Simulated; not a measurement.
# AgO: other elements on the same sites

The structure type of AgO is kept and its elements are changed: Ag → Cu; Ag → Cu, O → Te. Wanted are volume, gap and formation energy of each.

Computed with an electronic-structure code (DFT PBE, scalar-relativistic, plane waves, PAW, unless a step's input says otherwise).

2 further runs of the same task are left out: 2 set aside as unsound or not needed.

## Step 1: Starting point

It takes space group F-43m (No. 216, cubic). The conventional cell has a = 5.046 Å, b = 5.046 Å, c = 5.046 Å, α = 90.00°, β = 90.00°, γ = 90.00°. Ag (site symmetry -43m) is surrounded by 4 O at 2.18 Å. O (site symmetry -43m) has 4 Ag at 2.18 Å as nearest neighbours.

Coordinates:

```
Ag O
1.0
     0.00000    2.52293    2.52293
     2.52293    0.00000    2.52293
     2.52293    2.52293    0.00000
Ag O
1 1
Direct
  0.00000 0.00000 0.00000
  0.75000 0.75000 0.75000
```

It is the result of an earlier relaxation at this level (volume 16.06 Å³/atom; gap on the mesh: none (metal)).

## Step 2: Swap Ag → Cu

CuO starts from the relaxed positions of AgO, with all lengths scaled by 0.960, a guess from tabulated radii. Atoms that may carry a moment start with parallel spins.

## Step 3: Quick check of gap, pressure and forces (CuO)

File input.yaml:

```yaml
crystal:
  lattice:
    - [0.0, 2.4218867007, 2.4218867007]
    - [2.4218867007, 0.0, 2.4218867007]
    - [2.4218867007, 2.4218867007, 0.0]
  atoms:
    - { symbol: Cu, position: [0.0, 0.0, 0.0], spin: 1.0 }
    - { symbol: O, position: [0.75, 0.75, 0.75] }
basis:
  ecutwfc: 420
kpoints:
  mp_grid: { grid: [6, 6, 6] }
hamiltonian:
  xc: pbe
scf:
  occupations: { method: gaussian, width: 0.1 }
  lower_state_search: "off"
output:
  forces: true
  stress: true
  eigenvalues: true
  populations: true
magnetization:
  spin_polarized: true
```

The log of the run, shortened:

```text
[...]
SCF converged after 16 iterations
Magnetization: 0.7282 μB (12.8641 up, 12.1359 down)
Absolute magnetization: 0.7517 μB (∫|ρ↑−ρ↓|, with the PAW one-centre terms)
Spin contamination: 0.0016 ħ² per cell (⟨S²⟩ above its minimum at these occupations)
Per-site moments (μB) at R_I (Å): [(0.4362789514678554, 0.8651838557562253), (0.2782541316184137, 0.8651838557562253)]
Free energy (F): -7190.636934 eV
[...]
E sigma→0 (E₀):  -7190.630915 eV
Entropy (-TS):   -0.012038 eV (-6.019 meV/atom)
Fermi energy:    6.619198 eV
[...]
--- Forces (eV/Å), atoms counted from 1 ---
  atom   1  Cu    -0.00000000     0.00000000    -0.00000000
  atom   2  O     -0.00000000     0.00000000    -0.00000000
[...]
--- Stress (GPa, compression-positive) ---
      -16.934232       0.000000      -0.000000
       -0.000000     -16.934232      -0.000000
       -0.000000      -0.000000     -16.934232
  P = ⅓ Tr σ = -16.9342 GPa (-169.342 kbar)
--- Band table (eV; the first three rows and the last of 32) ---
  k-point 0 ↑: bands = ["-105.4382", "-62.8064", "-62.8064", "-62.8064", "-11.1812", "2.6079", "2.6079", "2.6079", "4.7807", "4.7807", "6.8805", "6.8805", "6.8805", "7.2386", "19.5990", "19.5990", "19.5990"]
[...]
--- Löwdin populations: 2 sites ---
  site symbol       q [e]    m [muB]
     0     Cu     17.9438     0.3894
     1      O      6.9137     0.3382
  spilling = 0.005701 (of n_electrons = 25.000000)
```

Run time: 3.4 s. Hardware: 1 thread of an Arm CPU, shared host; peak memory 0.27 GiB.

By site:

```csv
atom,moment in the atom's sphere (μB),Löwdin electrons
Cu1,0.44,17.94
O2,0.28,6.91
```

Read-out: pressure -16.9 GPa, largest force 0.00 eV/Å, gap on this mesh none (metal). Stress or forces are large, so a loose relaxation on a coarse mesh comes first.

## Step 4: Rough relaxation on the coarse mesh (CuO)

File input.yaml:

```yaml
crystal:
  lattice:
    - [0.0, 2.4218867007, 2.4218867007]
    - [2.4218867007, 0.0, 2.4218867007]
    - [2.4218867007, 2.4218867007, 0.0]
  atoms:
    - { symbol: Cu, position: [0.0, 0.0, 0.0], spin: 0.48 }
    - { symbol: O, position: [0.75, 0.75, 0.75], spin: 0.31 }
basis:
  ecutwfc: 420
kpoints:
  mp_grid: { grid: [8, 8, 8] }
hamiltonian:
  xc: pbe
scf:
  occupations: { method: gaussian, width: 0.1 }
output:
  forces: true
  stress: true
  eigenvalues: true
  populations: true
magnetization:
  spin_polarized: true
relax:
  adjacent_minimum: "off"
  f_tol: 0.05
  max_steps: 60
  cell: { stress_tol: 0.5 }
```

The log of the run:

```text
Warning: RAYON_NUM_THREADS=1 ignored (pool sized by the plan → 1); use --threads N
Engine: dft, aarch64-unknown-linux-gnu
Pseudopotentials: kind: paw
Pseudopotential: Cu, paw, valence charge 19, recommended cutoff 420 eV (normal), Cu.paw
Pseudopotential: O, paw, valence charge 6, recommended cutoff 420 eV (normal), O.paw
Functional definition: PBE
  parameter kappa = 0.804
  parameter beta = 0.06672455060314922
  exchange = pbe_x(kappa = kappa, mu = beta*pi^2/3)
  correlation = pbe_c(beta = beta)
Crystal: 2 atoms, lattice volume = 28.411 Å³
Basis set: ecut = 420 eV, 537 PW (Γ), exchange–correlation on 48×48×48 points (8 copies of the dense FFT grid, shifted against one another)
Bands: 17, of which v1, the nominal top of the filled ones, is band 13 counted from 1 (12 counted from 0)
Symmetry: 24 space group operations
Space group: F-43m (ITA 216), of the structure as read, at distance tolerance 3.1e-5 Å
Magnetic group: BNS 216.74 (UNI 1576), of the structure as read, at distance tolerance 3.1e-5 Å
k-points: 29 of 512 (time reversal used)
Non-local potential: Cu, projectors of the file, l = 0: 3, l = 1: 2, l = 2: 3, l = 3: 1
Non-local potential: O, projectors of the file, l = 0: 2, l = 1: 2, l = 2: 1
PAW form: soft (Blöchl's): semilocal exchange-correlation on the pseudo side does not see the compensation charge
PAW one-centre angular grid: Cu, 590 points (default); XC on 64 Gauss nodes
PAW one-centre angular grid: O, 110 points (default); XC on 64 Gauss nodes
Initial density: superposition of atomic densities (chi_scale 0.1, normalization cell, long waves kept (reshape's long-wave potential 0.00 eV rms))
Starting moments: Σ|m| = 0.79 μB on 2 of 2 sites
Initial wavefunctions: pseudopotential atomic-orbital guess
Functional: x = pbe(κ = 0.804, μ = 0.2195149727645171), c = pbe(β = 0.06672455060314922)
iter 1 solved again at ethr=2.79e-3 eV; its pass at ethr=3.10e-3 eV (dr2=6.98e-1 eV) is discarded
SCF iter   1: F=—  HF=-7190.573145 eV  |F-HF|=—  |Δ(HF+E_count)|=         —  Δρ=4.21e-2 (↑2.59e-2 ↓4.21e-2)  dr2=7.01e-1  dr2_m=5.82e-2  M=0.583 μB ∫|m|=0.591 μB  β_m=0.30  ethr=2.79e-3  ⟨swp⟩=1.0  Hψ=5710  notcnv=0
preconditioner: auto → Kerker (q_TF=auto, 2.671 Å⁻¹)  [metal: Δε(μ)=0.052 eV  Ē_g=12.598 eV  σ=0.100 eV  W_gap=0.29  n_scr=14 (ndim 8)  ℏωp=28.7 eV  f_vac=0.091  D(μ)=2.32/eV (n_scr^D=26)]
spin=Collinear: Kerker preconditioning applied to the charge; magnetization (m = ρ↑ − ρ↓) channel mixes plain (no charge-response kernel on spin).
SCF iter   2: F=—  HF=-7190.527117 eV  |F-HF|=—  |Δ(HF+E_count)|=   4.60e-2  Δρ=1.78e-2 (↑1.55e-2 ↓1.78e-2)  dr2=1.14e-1  dr2_m=2.26e-3  M=0.633 μB ∫|m|=0.644 μB  β_m=0.30  ethr=2.79e-3  ⟨swp⟩=2.7  Hψ=1574  notcnv=0
SCF iter   3: F=—  HF=-7190.566731 eV  |F-HF|=—  |Δ(HF+E_count)|=   3.96e-2  Δρ=1.16e-2 (↑1.02e-2 ↓1.16e-2)  dr2=4.87e-2  dr2_m=1.05e-3  M=0.633 μB ∫|m|=0.646 μB  β_m=0.30  ethr=4.54e-4  ⟨swp⟩=2.0  Hψ=1946  notcnv=0  defer=2
SCF iter   4: F=—  HF=-7190.634300 eV  |F-HF|=—  |Δ(HF+E_count)|=   6.76e-2  Δρ=8.42e-3 (↑3.33e-3 ↓8.42e-3)  dr2=3.52e-2  dr2_m=2.48e-3  M=0.652 μB ∫|m|=0.666 μB  β_m=0.30  ethr=1.95e-4  ⟨swp⟩=2.0  Hψ=1636  notcnv=0  defer=2
SCF iter   5: F=—  HF=-7190.629471 eV  |F-HF|=—  |Δ(HF+E_count)|=   4.83e-3  Δρ=3.97e-3 (↑2.52e-3 ↓3.97e-3)  dr2=5.97e-3  dr2_m=1.12e-3  M=0.652 μB ∫|m|=0.667 μB  β_m=0.30  ethr=1.41e-4  ⟨swp⟩=2.2  Hψ=1456  notcnv=0  defer=2
SCF iter   6: F=—  HF=-7190.630365 eV  |F-HF|=—  |Δ(HF+E_count)|=   8.93e-4  Δρ=2.13e-3 (↑2.13e-3 ↓1.53e-3)  dr2=8.00e-4  dr2_m=2.57e-4  M=0.650 μB ∫|m|=0.666 μB  β_m=1.00  ethr=2.39e-5  ⟨swp⟩=2.0  Hψ=1389  notcnv=0  defer=2
SCF iter   7: F=—  HF=-7190.633867 eV  |F-HF|=—  |Δ(HF+E_count)|=   3.50e-3  Δρ=2.32e-3 (↑1.76e-3 ↓2.32e-3)  dr2=3.17e-3  dr2_m=7.77e-5  M=0.652 μB ∫|m|=0.670 μB  β_m=0.30  ethr=3.20e-6  ⟨swp⟩=2.0  Hψ=2076  notcnv=0  defer=2
SCF iter   8: F=—  HF=-7190.633849 eV  |F-HF|=—  |Δ(HF+E_count)|=   1.81e-5  Δρ=1.70e-3 (↑1.70e-3 ↓1.50e-3)  dr2=1.91e-3  dr2_m=6.88e-5  M=0.656 μB ∫|m|=0.675 μB  β_m=1.00  ethr=3.20e-6  ⟨swp⟩=1.0  Hψ=1044  notcnv=0  defer=5
SCF iter   9: F=—  HF=-7190.633526 eV  |F-HF|=—  |Δ(HF+E_count)|=   3.22e-4  Δρ=1.29e-3 (↑6.27e-4 ↓1.29e-3)  dr2=9.36e-5  dr2_m=2.21e-4  M=0.666 μB ∫|m|=0.685 μB  β_m=1.00  ethr=3.20e-6  ⟨swp⟩=2.5  Hψ=1427  notcnv=0  defer=5
SCF iter  10: F=—  HF=-7190.633562 eV  |F-HF|=—  |Δ(HF+E_count)|=   3.56e-5  Δρ=9.19e-4 (↑3.49e-4 ↓9.19e-4)  dr2=1.52e-4  dr2_m=6.19e-5  M=0.672 μB ∫|m|=0.692 μB  β_m=1.00  ethr=3.74e-7  ⟨swp⟩=1.0  Hψ=1020  notcnv=0  defer=10
SCF iter  11: F=—  HF=-7190.633644 eV  |F-HF|=—  |Δ(HF+E_count)|=   8.18e-5  Δρ=3.57e-4 (↑3.57e-4 ↓2.90e-4)  dr2=1.99e-5  dr2_m=2.17e-5  M=0.677 μB ∫|m|=0.697 μB  β_m=1.00  ethr=3.74e-7  ⟨swp⟩=2.4  Hψ=1408  notcnv=0  defer=10
SCF iter  12: F=—  HF=-7190.633717 eV  |F-HF|=—  |Δ(HF+E_count)|=   7.33e-5  Δρ=4.33e-4 (↑4.25e-4 ↓4.33e-4)  dr2=2.87e-7  dr2_m=4.77e-5  M=0.682 μB ∫|m|=0.703 μB  β_m=1.00  ethr=7.97e-8  ⟨swp⟩=1.8  Hψ=1202  notcnv=0  defer=10
SCF iter  13: F=—  HF=-7190.633757 eV  |F-HF|=—  |Δ(HF+E_count)|=   4.02e-5  Δρ=3.75e-4 (↑3.67e-4 ↓3.75e-4)  dr2=7.26e-7  dr2_m=3.56e-5  M=0.687 μB ∫|m|=0.708 μB  β_m=1.00  ethr=1.15e-9  ⟨swp⟩=2.0  Hψ=1708  notcnv=0  defer=10
SCF iter  14: F=—  HF=-7190.633799 eV  |F-HF|=—  |Δ(HF+E_count)|=   4.19e-5  Δρ=3.35e-4 (↑3.35e-4 ↓3.22e-4)  dr2=3.50e-7  dr2_m=2.80e-5  M=0.692 μB ∫|m|=0.713 μB  β_m=0.30  ethr=1.15e-9  ⟨swp⟩=2.1  Hψ=1664  notcnv=0  defer=10
Mixer restart at iter 14: flushing history
spin-set hold released at iteration 14 (site moments contracting): the magnetisation degrees of freedom join the quasi-Newton model from the next iteration; the mixer history was flushed
SCF iter  15: F=—  HF=-7190.633864 eV  |F-HF|=—  |Δ(HF+E_count)|=   6.50e-5  Δρ=5.11e-4 (↑4.94e-4 ↓5.11e-4)  dr2=5.93e-7  dr2_m=6.56e-5  M=0.696 μB ∫|m|=0.716 μB  β_m=0.65  ethr=1.15e-9  ⟨swp⟩=2.0  Hψ=1708  notcnv=0  defer=10
SCF iter  16: F=—  HF=-7190.633944 eV  |F-HF|=—  |Δ(HF+E_count)|=   7.95e-5  Δρ=7.12e-4 (↑7.12e-4 ↓7.08e-4)  dr2=6.65e-7  dr2_m=1.31e-4  M=0.703 μB ∫|m|=0.724 μB  β_m=0.34  ethr=1.15e-9  ⟨swp⟩=2.0  Hψ=1719  notcnv=0  defer=10
SCF iter  17: F=—  HF=-7190.633987 eV  |F-HF|=—  |Δ(HF+E_count)|=   4.37e-5  Δρ=7.56e-4 (↑4.88e-4 ↓7.56e-4)  dr2=3.42e-5  dr2_m=9.44e-5  M=0.711 μB ∫|m|=0.732 μB  β_m=0.15  ethr=1.15e-9  ⟨swp⟩=2.8  Hψ=1894  notcnv=0  defer=10
SCF iter  18: F=—  HF=-7190.633998 eV  |F-HF|=—  |Δ(HF+E_count)|=   1.04e-5  Δρ=2.67e-4 (↑2.67e-4 ↓2.31e-4)  dr2=7.25e-6  dr2_m=1.38e-5  M=0.717 μB ∫|m|=0.739 μB  β_m=0.25  ethr=1.15e-9  ⟨swp⟩=3.1  Hψ=2034  notcnv=0  defer=10
SCF iter  19: F=—  HF=-7190.634100 eV  |F-HF|=—  |Δ(HF+E_count)|=   1.02e-4  Δρ=2.24e-4 (↑8.57e-5 ↓2.24e-4)  dr2=6.70e-6  dr2_m=5.44e-6  M=0.738 μB ∫|m|=0.761 μB  β_m=0.78  ethr=1.15e-9  ⟨swp⟩=3.1  Hψ=2110  notcnv=0  defer=10
SCF iter  20: F=—  HF=-7190.634301 eV  |F-HF|=—  |Δ(HF+E_count)|=   2.01e-4  Δρ=2.51e-4 (↑1.38e-4 ↓2.51e-4)  dr2=2.21e-6  dr2_m=9.75e-6  M=0.764 μB ∫|m|=0.789 μB  β_m=0.89  ethr=1.15e-9  ⟨swp⟩=3.0  Hψ=2178  notcnv=0  defer=10
SCF iter  21: F=—  HF=-7190.634303 eV  |F-HF|=—  |Δ(HF+E_count)|=   2.31e-6  Δρ=7.75e-5 (↑7.58e-6 ↓7.75e-5)  dr2=1.34e-6  dr2_m=3.98e-7  M=0.757 μB ∫|m|=0.782 μB  β_m=0.94  ethr=1.15e-9  ⟨swp⟩=2.4  Hψ=1766  notcnv=0  defer=10
SCF iter  22: F=—  HF=-7190.634303 eV  |F-HF|=—  |Δ(HF+E_count)|=   3.27e-8  Δρ=1.77e-5 (↑1.77e-5 ↓1.69e-5)  dr2=5.01e-8  dr2_m=6.46e-8  M=0.758 μB ∫|m|=0.783 μB  β_m=0.86  ethr=4.00e-10  ⟨swp⟩=2.5  Hψ=3404  notcnv=0
iter 23 did not close the SCF: its close was put off until two iterations running show no level that it waits for move by more than its bar (scf_convergence_deferred on its scf_iter line)
SCF iter  23: F=-7190.634303 eV  HF=-7190.634303 eV  |F-HF|=4.40e-9  |Δ(HF+E_count)|=   6.37e-8  Δρ=4.18e-6 (↑4.18e-6 ↓2.11e-6)  dr2=5.74e-9  dr2_m=6.60e-10  M=0.759 μB ∫|m|=0.784 μB  β_m=0.93  ethr=2.00e-10  ⟨swp⟩=4.2  Hψ=3155  notcnv=0
SCF iter  24: F=-7190.634303 eV  HF=-7190.634303 eV  |F-HF|=4.00e-11  |Δ(HF+E_count)|=  1.61e-10  Δρ=1.67e-6 (↑1.12e-6 ↓1.67e-6)  dr2=2.80e-10  dr2_m=4.35e-10  M=0.759 μB ∫|m|=0.784 μB  ethr=2.30e-11  ⟨swp⟩=1.5  Hψ=2556  notcnv=0
SCF 1 converged in 24 iterations: F = -7190.634303 eV  dr2 = 2.80e-10
relax step   1: F+E_penalty+E_count = -7190.63430292 eV  Δ(F+E_penalty+E_count) = +0.000e0 eV  max|allowed force component| = 3.990e-17 eV/Å  Δτ_max = 0.0000 Å  P = -16.806 GPa  Ω = 28.411 Å³  (24 SCF iters, dr2 threshold 1.00e-7 eV, accepted)
[... from here on, the SCF cycles and remarks between the steps are left out ...]
relax step   2: F+E_penalty+E_count = -7190.88649888 eV  Δ(F+E_penalty+E_count) = -2.522e-1 eV  max|allowed force component| = 1.041e-17 eV/Å  Δτ_max = 0.0000 Å  P = -10.913 GPa  Ω = 25.668 Å³  energy of the carried Pulay correction = +9.458e-3 eV  (18 SCF iters, dr2 threshold 2.00e-7 eV, accepted)
relax step   3: F+E_penalty+E_count = -7190.96078308 eV  Δ(F+E_penalty+E_count) = -7.428e-2 eV  max|allowed force component| = 4.973e-17 eV/Å  Δτ_max = 0.0000 Å  P = +8.567 GPa  Ω = 21.977 Å³  energy of the carried Pulay correction = +2.381e-2 eV  (10 SCF iters, dr2 threshold 2.00e-7 eV, accepted)
relax step   4: F+E_penalty+E_count = -7190.98530279 eV  Δ(F+E_penalty+E_count) = -2.452e-2 eV  max|allowed force component| = 4.048e-17 eV/Å  Δτ_max = 0.0000 Å  P = -1.377 GPa  Ω = 23.460 Å³  energy of the carried Pulay correction = +1.780e-2 eV  (11 SCF iters, dr2 threshold 2.00e-7 eV, accepted)
relax step   5: F+E_penalty+E_count = -7190.98727884 eV  Δ(F+E_penalty+E_count) = -1.976e-3 eV  max|allowed force component| = 4.742e-17 eV/Å  Δτ_max = 0.0000 Å  P = -0.022 GPa  Ω = 23.224 Å³  energy of the carried Pulay correction = +1.873e-2 eV  (9 SCF iters, dr2 threshold 2.00e-7 eV, accepted)
relax step   6: F+E_penalty+E_count = -7190.97864288 eV  Δ(F+E_penalty+E_count) = +8.636e-3 eV  max|allowed force component| = 5.320e-17 eV/Å  Δτ_max = 0.0000 Å  P = -0.578 GPa  Ω = 23.224 Å³  stress off target by 5.78e-1 GPa  SCF on the basis re-selected at this cell (its energy is not comparable with the rows above)  (6 SCF iters)
relax step   7: F+E_penalty+E_count = -7190.97919024 eV  Δ(F+E_penalty+E_count) = -5.474e-4 eV  max|allowed force component| = 3.932e-17 eV/Å  Δτ_max = 0.0000 Å  P = +0.004 GPa  Ω = 23.128 Å³  energy of the carried Pulay correction = +3.759e-4 eV  (8 SCF iters, dr2 threshold 2.00e-7 eV, accepted)
relax step   8: F+E_penalty+E_count = -7190.97864132 eV  Δ(F+E_penalty+E_count) = +5.489e-4 eV  max|allowed force component| = 4.857e-17 eV/Å  Δτ_max = 0.0000 Å  P = -0.010 GPa  Ω = 23.128 Å³  stress off target by 1.01e-2 GPa  SCF on the basis re-selected at this cell (its energy is not comparable with the rows above)  (4 SCF iters)
basis re-selected at this cell: Δ(F+E_penalty+E_count) = +5.489e-4 eV, ΔP = -0.014 GPa vs the last step (what re-selecting the basis moved, of the pressure what is left beyond the Pulay correction that the steps carried, after the strain that the cell walked since its last selection, with what the two solves' SCF thresholds leave and, on support functions, any second-order correction that the steps lacked; it is no measure of the basis error at this ecutwfc). This SCF's stress stands 1.01e-2 GPa from its target on what of the cell is left free (relax.cell.stress_tol is 5.00e-1 GPa) and its largest allowed force component is 4.86e-17 eV/Å (relax.f_tol is 5.00e-2 eV/Å): within both
SCF converged after 4 iterations
Magnetization: -0.0000 μB (12.5000 up, 12.5000 down)
Absolute magnetization: 0.0000 μB (∫|ρ↑−ρ↓|, with the PAW one-centre terms)
Spin contamination: 0.0000 ħ² per cell (⟨S²⟩ above its minimum at these occupations)
Per-site moments (μB) at R_I (Å): [(-4.227502665939007e-6, 0.8078425835818001), (-2.110310083506524e-6, 0.8078425835818001)]
Free energy (F): -7190.978641 eV
Harris-Foulkes:  -7190.978641 eV  (|F-HF|=1.21e-9)
Internal energy: -7190.967905 eV  (E = F + TS)
E sigma→0 (E₀):  -7190.973273 eV
Entropy (-TS):   -0.010736 eV (-5.368 meV/atom)
Fermi energy:    9.749945 eV
--- Per-component energies (eV) ---
  E_band       = -476.631442
  E_kinetic    = 469.436953
  E_local      = -5167.276518  (includes V_loc(G=0)·N_el)
  E_nonlocal   = 439.795308
  E_hartree    = 2236.490325
  E_xc         = -161.117579
  E_vxc        = -206.755836  (∫ρ·V_xc dr)
  E_paw        = -1819.644682  (= ΣΔE_a)
  E_vpaw       = -484.815868  (= ΣTr[D̂ρ^β])
  E_aug_tail   = 0.002762  (compensation charges beyond the density's cutoff)
  E_ewald      = -3188.654475
  E_smearing   = -0.010736  (= −TS)
  E_closure    = 0.000000  (closes the sum)
  Σ components = -7190.978641   (vs F -7190.978641, Δ=0.00e0)
--- Forces (eV/Å), atoms counted from 1 ---
  atom   1  Cu    -0.00000000     0.00000000     0.00000000
  atom   2  O     -0.00000000     0.00000000     0.00000000
  max |Σ_I F_I| component: 1.39e-16 eV/Å
--- Stress (GPa, compression-positive) ---
       -0.010051      -0.000000       0.000000
       -0.000000      -0.010051      -0.000000
        0.000000      -0.000000      -0.010051
  P = ⅓ Tr σ = -0.0101 GPa (-0.101 kbar)
--- Band table (eV; the first three rows and the last of 58) ---
  k-point 0 ↑: bands = ["-102.3564", "-59.7317", "-59.7317", "-59.7317", "-9.1944", "4.8266", "4.8266", "4.8266", "7.7238", "7.7238", "10.5502", "10.5502", "10.5502", "10.6766", "24.0499", "24.0499", "24.0499"]
  k-point 1 ↑: bands = ["-102.3564", "-59.7327", "-59.7319", "-59.7319", "-9.1026", "4.5853", "4.8734", "4.8734", "7.7092", "7.7092", "9.8859", "10.4508", "10.4508", "11.6403", "22.7298", "24.1721", "24.1721"]
  k-point 2 ↑: bands = ["-102.3562", "-59.7351", "-59.7323", "-59.7323", "-8.8745", "4.1338", "4.9789", "4.9789", "7.7093", "7.7093", "9.0635", "10.1891", "10.1891", "13.1536", "20.5234", "24.1795", "24.1795"]
  k-point 28 ↓: bands = ["-102.3559", "-59.7369", "-59.7360", "-59.7344", "-8.3339", "4.3390", "4.7364", "5.5302", "7.4993", "7.6552", "8.0710", "8.2838", "9.1535", "17.3480", "19.5474", "20.8232", "21.5714"]
--- Relaxed structure (6 steps of the walk, 6 accepted, 2 SCFs on fresh bases) ---
  F+E_penalty+E_count = -7190.97864132 eV   max|allowed force component| = 4.857e-17 eV/Å   (the final SCF, on the basis selected at the relaxed cell)
  cell:  # Å, volume = 23.1284 Å³
    - [2.0102104253262013e-33, 2.26137276651537, 2.26137276651537]
    - [2.26137276651537, -1.542580826035914e-33, 2.26137276651537]
    - [2.26137276651537, 2.26137276651537, 4.063989460753742e-34]
  atoms:
    - { symbol: Cu, position: [-7.620847262746197e-35, 1.6235718081502763e-34, 1.4910353340155602e-34] }
    - { symbol: O, position: [0.7499999999999999, 0.7499999999999999, 0.7499999999999999] }
--- Löwdin populations: 2 sites ---
  site symbol       q [e]    m [muB]
     0     Cu     17.9052    -0.0000
     1      O      6.9446    -0.0000
  spilling = 0.006007 (of n_electrons = 25.000000)
```

It took 39 s on 1 thread of an Arm CPU, shared host; peak memory 0.3 GiB.

Relaxation path:

```csv
step,E - E(step 1) (eV/cell),largest force component (eV/Å),pressure (GPa),volume (Å³)
1,0.0000,0.0000,-16.81,28.41
2,-0.2522,0.0000,-10.91,25.67
3,-0.3265,0.0000,8.57,21.98
4,-0.3510,0.0000,-1.38,23.46
5,-0.3530,0.0000,-0.02,23.22
6,-0.3443,0.0000,-0.58,23.22
7,-0.3449,0.0000,0.00,23.13
8,-0.3443,0.0000,-0.01,23.13
```

Step 1 is the start. Steps 6, 8 each repeat the geometry before them on a plane-wave basis chosen anew, so the energy can jump there without any move.

Lengths and angles in the start's conventional setting:

|  | before | after | change |
| --- | --- | --- | --- |
| a (Å) | 4.844 | 4.523 | -6.6 % |
| b (Å) | 4.844 | 4.523 | -6.6 % |
| c (Å) | 4.844 | 4.523 | -6.6 % |
| volume (Å³/atom) | 14.21 | 11.56 | -18.6 % |
| shortest distance (Å) | 2.097 | 1.958 | -6.6 % |
| space group (0.01 Å) | F-43m | F-43m | same |

Forces and stress were held to the start's 24 operations: a distortion of lower symmetry was not tested.

Site by site:

```
atom  Löwdin electrons
 Cu1             17.91
  O2              6.94
```

The Löwdin counts miss 0.15 of the 25 electrons, which the atomic orbitals do not span, so they are no charges.

(Part 1 of 2 ends here.)
